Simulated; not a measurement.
# Y2MgGe2: one candidate structure

Where does Y2MgGe2 go from the start given, structure listed in a database for this formula (P4/mbm, No. 127)?

Program: an electronic-structure code. Level of theory: DFT PBE, scalar-relativistic, plane waves, PAW. These are calculated values, not measurements.

## (1) The system as given

The structure is tetragonal, space group P4/mbm (No. 127). Conventional cell: a = 7.260 Å, b = 7.260 Å, c = 4.239 Å, α = 90.00°, β = 90.00°, γ = 90.00°. Y (site symmetry m2m) has 6 Ge at 2.95 to 3.07 Å as nearest neighbours. Around Mg (site symmetry 4/m) lie 4 Ge at 2.88 Å. Around Ge (site symmetry m2m) lie 1 Ge at 2.52 Å and 2 Mg at 2.88 Å.

Structure file:

```
CELL_PARAMETERS angstrom
7.26006 0.00000 0.00000
0.00000 7.26006 0.00000
0.00000 0.00000 4.23863
ATOMIC_POSITIONS crystal
Y 0.32220 0.17780 0.50000
Y 0.82220 0.32220 0.50000
Y 0.17780 0.67780 0.50000
Y 0.67780 0.82220 0.50000
Mg 0.00000 0.00000 0.00000
Mg 0.50000 0.50000 0.00000
Ge 0.62269 0.12269 0.00000
Ge 0.12269 0.37731 0.00000
Ge 0.87731 0.62269 0.00000
Ge 0.37731 0.87731 0.00000
```

## (2) Quick check of gap, pressure and forces

Contents of input.yaml:

```yaml
crystal:
  lattice:
    - [7.2600556401, 0.0, 0.0]
    - [0.0, 7.2600556401, 0.0]
    - [0.0, 0.0, 4.2386344201]
  atoms:
    - { symbol: "Y", position: [0.32219543, 0.17780457, 0.5] }
    - { symbol: "Y", position: [0.82219543, 0.32219543, 0.5] }
    - { symbol: "Y", position: [0.17780457, 0.67780457, 0.5] }
    - { symbol: "Y", position: [0.67780457, 0.82219543, 0.5] }
    - { symbol: Mg, position: [0.0, 0.0, 0.0] }
    - { symbol: Mg, position: [0.5, 0.5, 0.0] }
    - { symbol: Ge, position: [0.62268568, 0.12268568, 0.0] }
    - { symbol: Ge, position: [0.12268568, 0.37731432, 0.0] }
    - { symbol: Ge, position: [0.87731432, 0.62268568, 0.0] }
    - { symbol: Ge, position: [0.37731432, 0.87731432, 0.0] }
basis:
  ecutwfc: 420
kpoints:
  mp_grid: { grid: [4, 4, 4] }
hamiltonian:
  xc: pbe
scf:
  occupations: { method: gaussian, width: 0.1 }
  lower_state_search: "off"
output:
  forces: true
  stress: true
  eigenvalues: true
```

Run with:

```
dft run input.yaml --threads 1 --pin off --max-ram 2560MiB --backend cpu --events-out ev --progress --plain --runs-dir out
```

Standard output, cut to the lines that bear on the results:

```text
[...]
SCF converged after 8 iterations
Free energy (F): -36430.207829 eV
[...]
E sigma→0 (E₀):  -36430.197867 eV
Entropy (-TS):   -0.019925 eV (-1.992 meV/atom)
Fermi energy:    10.323962 eV
[...]
--- Forces (eV/Å), atoms counted from 1 ---
  atom   1  Y      0.01846837    -0.01846837     0.00000000
  atom   2  Y      0.01846837     0.01846837     0.00000000
  atom   3  Y     -0.01846837    -0.01846837     0.00000000
  atom   4  Y     -0.01846837     0.01846837     0.00000000
  atom   5  Mg    -0.00000000     0.00000000     0.00000000
  atom   6  Mg    -0.00000000    -0.00000000     0.00000000
  atom   7  Ge     0.08273117     0.08273117     0.00000000
  atom   8  Ge     0.08273117    -0.08273117     0.00000000
[...]
--- Stress (GPa, compression-positive) ---
        0.291307       0.000000       0.000000
        0.000000       0.291307       0.000000
        0.000000       0.000000       1.652807
  P = ⅓ Tr σ = 0.7451 GPa (7.451 kbar)
--- Band table (eV; the first three rows and the last of 18) ---
[...]
```

Run time: 14 s. Hardware: 1 thread of Arm Neoverse V2, shared host; peak memory 0.57 GiB.

From the probe: pressure 0.7 GPa, largest force 0.12 eV/Å, gap on this mesh none (metal). By this gap the next run takes a mesh of 6×6×10.

## (3) Relaxing cell and atoms

input.yaml, as its differences from that of step 2:

```diff
@@ -19,3 +19,3 @@
 kpoints:
-  mp_grid: { grid: [4, 4, 4] }
+  mp_grid: { grid: [6, 6, 10] }
 hamiltonian:
@@ -24,3 +24,2 @@
   occupations: { method: gaussian, width: 0.1 }
-  lower_state_search: "off"
 output:
@@ -29 +28,6 @@
   eigenvalues: true
+relax:
+  adjacent_minimum: "off"
+  f_tol: 0.01
+  max_steps: 80
+  cell: { stress_tol: 0.05 }
```

Run with:

```
dft run input.yaml --threads 1 --pin off --max-ram 2560MiB --backend cpu --events-out ev --progress --plain --runs-dir out
```

Standard output, cut to the lines that bear on the results:

```text
Warning: RAYON_NUM_THREADS=1 ignored (pool sized by the plan → 1); use --threads N
[...]
Pseudopotentials: kind: paw
Pseudopotential: Y, paw, valence charge 11, recommended cutoff 420 eV (normal), Y.paw
Pseudopotential: Mg, paw, valence charge 10, recommended cutoff 420 eV (normal), Mg.paw
Pseudopotential: Ge, paw, valence charge 14, recommended cutoff 420 eV (normal), Ge.paw
Functional definition: PBE
[...]
Crystal: 10 atoms, lattice volume = 223.412 Å³
Basis set: ecut = 420 eV, 4327 PW (Γ), exchange–correlation on 100×100×60 points (8 copies of the dense FFT grid, shifted against one another)
Bands: 72, of which v1, the nominal top of the filled ones, is band 60 counted from 1 (59 counted from 0)
Symmetry: 16 space group operations
Space group: P4/mbm (ITA 127), of the structure as read, at distance tolerance 6.1e-5 Å
k-points: 60 of 360
[...]
  F+E_penalty+E_count = -36430.23272326 eV   max|allowed force component| = 5.978e-3 eV/Å   (the final SCF, on the basis selected at the relaxed cell)
  cell:  # Å, volume = 225.5157 Å³
    - [7.287552023923562, 5.760831294886092e-35, 0.0]
    - [5.760831294886092e-35, 7.287552023923561, 0.0]
    - [0.0, 0.0, 4.246328017900404]
  atoms:
    - { symbol: Y, position: [0.3226497685929806, 0.17735023140701933, 0.5] }
    - { symbol: Y, position: [0.8226497685929806, 0.3226497685929806, 0.5] }
    - { symbol: Y, position: [0.17735023140701933, 0.6773502314070194, 0.5] }
    - { symbol: Y, position: [0.6773502314070194, 0.8226497685929807, 0.5] }
    - { symbol: Mg, position: [-2.98675995400654e-20, 1.1947039816026165e-20, 0.0] }
    - { symbol: Mg, position: [0.49999999999999994, 0.5, 0.0] }
    - { symbol: Ge, position: [0.6235332309185206, 0.12353323091852056, 0.0] }
    - { symbol: Ge, position: [0.12353323091852057, 0.3764667690814794, 0.0] }
    - { symbol: Ge, position: [0.8764667690814794, 0.6235332309185206, 0.0] }
    - { symbol: Ge, position: [0.37646676908147947, 0.8764667690814792, 0.0] }
```

It took 3.5 min on 1 thread of Arm Neoverse V2, shared host; peak memory 0.92 GiB.

Step by step:

| step | E - E(step 1) (eV/cell) | largest force component (eV/Å) | pressure (GPa) | volume (Å³) |
| --- | --- | --- | --- | --- |
| 1 | 0.0000 | 0.0896 | 0.71 | 223.41 |
| 2 | -0.0049 | 0.0253 | -0.40 | 226.75 |
| 3 | -0.0068 | 0.0060 | -0.01 | 225.52 |
| 4 | -0.0070 | 0.0060 | -0.01 | 225.52 |

Step 1 is the start. Step 4 repeats the geometry before it on a plane-wave basis chosen anew for that cell, so its energy need not be comparable with the rows above.

|  | before | after | change |
| --- | --- | --- | --- |
| a (Å) | 7.260 | 7.288 | +0.4 % |
| b (Å) | 7.260 | 7.288 | +0.4 % |
| c (Å) | 4.239 | 4.246 | +0.2 % |
| volume (Å³/atom) | 22.34 | 22.55 | +0.9 % |
| shortest distance (Å) | 2.519 | 2.546 | +1.1 % |
| space group (0.01 Å) | P4/mbm | P4/mbm | same |

The run keeps the 16 symmetry operations of the start, so it could not have lowered the symmetry.

## (4) Changed: mp_grid.shift [0.5, 0.5, 0.5], eigensolver.kind davidson

Contents of input.yaml:

```yaml
crystal:
  lattice:
    - [7.2875520239, 0.0, 0.0]
    - [0.0, 7.2875520239, 0.0]
    - [0.0, 0.0, 4.2463280179]
  atoms:
    - { symbol: "Y", position: [0.3226497686, 0.1773502314, 0.5] }
    - { symbol: "Y", position: [0.8226497686, 0.3226497686, 0.5] }
    - { symbol: "Y", position: [0.1773502314, 0.6773502314, 0.5] }
    - { symbol: "Y", position: [0.6773502314, 0.8226497686, 0.5] }
    - { symbol: Mg, position: [0.0, 0.0, 0.0] }
    - { symbol: Mg, position: [0.5, 0.5, 0.0] }
    - { symbol: Ge, position: [0.6235332309, 0.1235332309, 0.0] }
    - { symbol: Ge, position: [0.1235332309, 0.3764667691, 0.0] }
    - { symbol: Ge, position: [0.8764667691, 0.6235332309, 0.0] }
    - { symbol: Ge, position: [0.3764667691, 0.8764667691, 0.0] }
basis:
  ecutwfc: 420
kpoints:
  mp_grid: { grid: [6, 6, 10], shift: [0.5, 0.5, 0.5] }
hamiltonian:
  xc: pbe
scf:
  occupations: { method: gaussian, width: 0.1 }
  eigensolver: { kind: davidson }
output:
  forces: true
  eigenvalues: true
  stress: true
```

Run with:

```
dft run input.yaml --threads 1 --pin off --max-ram 2560MiB --backend cpu --events-out ev --progress --plain --runs-dir out
```

Standard output, cut to the lines that bear on the results:

```text
Warning: RAYON_NUM_THREADS=1 ignored (pool sized by the plan → 1); use --threads N
[...]
[... 5 set-up lines as earlier in the session ...]
[...]
Crystal: 10 atoms, lattice volume = 225.516 Å³
Basis set: ecut = 420 eV, 4423 PW (Γ), exchange–correlation on 100×100×60 points (8 copies of the dense FFT grid, shifted against one another)
Bands: 72, of which v1, the nominal top of the filled ones, is band 60 counted from 1 (59 counted from 0)
[... 2 set-up lines as earlier in the session ...]
k-points: 30 of 360
[...]
SCF converged after 8 iterations
Free energy (F): -36430.239221 eV
[...]
E sigma→0 (E₀):  -36430.233730 eV
Entropy (-TS):   -0.010982 eV (-1.098 meV/atom)
Fermi energy:    10.340619 eV
[...]
--- Forces (eV/Å), atoms counted from 1 ---
  atom   1  Y     -0.00081168     0.00081168     0.00000000
  atom   2  Y     -0.00081168    -0.00081168     0.00000000
  atom   3  Y      0.00081168     0.00081168     0.00000000
  atom   4  Y      0.00081168    -0.00081168     0.00000000
  atom   5  Mg    -0.00000000     0.00000000     0.00000000
  atom   6  Mg     0.00000000    -0.00000000     0.00000000
  atom   7  Ge     0.00317532     0.00317532     0.00000000
  atom   8  Ge     0.00317532    -0.00317532     0.00000000
[...]
--- Stress (GPa, compression-positive) ---
       -0.128107       0.000000       0.000000
        0.000000      -0.128107       0.000000
        0.000000       0.000000       0.270442
  P = ⅓ Tr σ = 0.0047 GPa (0.047 kbar)
--- Band table (eV; the first three rows and the last of 30) ---
[...]
```

It took 36 s on 1 thread of Arm Neoverse V2, shared host; peak memory 0.62 GiB.

| run | ending | energy change | pressure (GPa) | gap (eV) | force (eV/Å) | cycles | time |
| --- | --- | --- | --- | --- | --- | --- | --- |
| step 3 | converged | 0 | 0.0 | 0.00 | 0.01 | - | 3.5 min |
| variant | converged | -0.6 meV/atom | 0.0 | 0.00 | 0.00 | 8 | 36 s |

Changing the k-point mesh and solver moves the energy by -0.6 meV/atom. The energy is not variational in the mesh, so the sign tells nothing.

## (5) Results

Formation energies count from the elements, computed with the same settings in runs not shown here.

```
                          quantity                                                                      value
                              cell  a = 7.288 Å, b = 7.288 Å, c = 4.246 Å, α = 90.00°, β = 90.00°, γ = 90.00°
                       space group                                                           P4/mbm (No. 127)
                            volume                                                              22.55 Å³/atom
                   gap on the mesh                                                               none (metal)
formation energy from the elements                                                             -0.802 eV/atom
```

The space group stayed P4/mbm, and from the first guess the volume went from 22.34 to 22.55 Å³/atom. With -0.80 eV/atom it lies under the elements, which doesn't yet make it stable against other compounds of them.
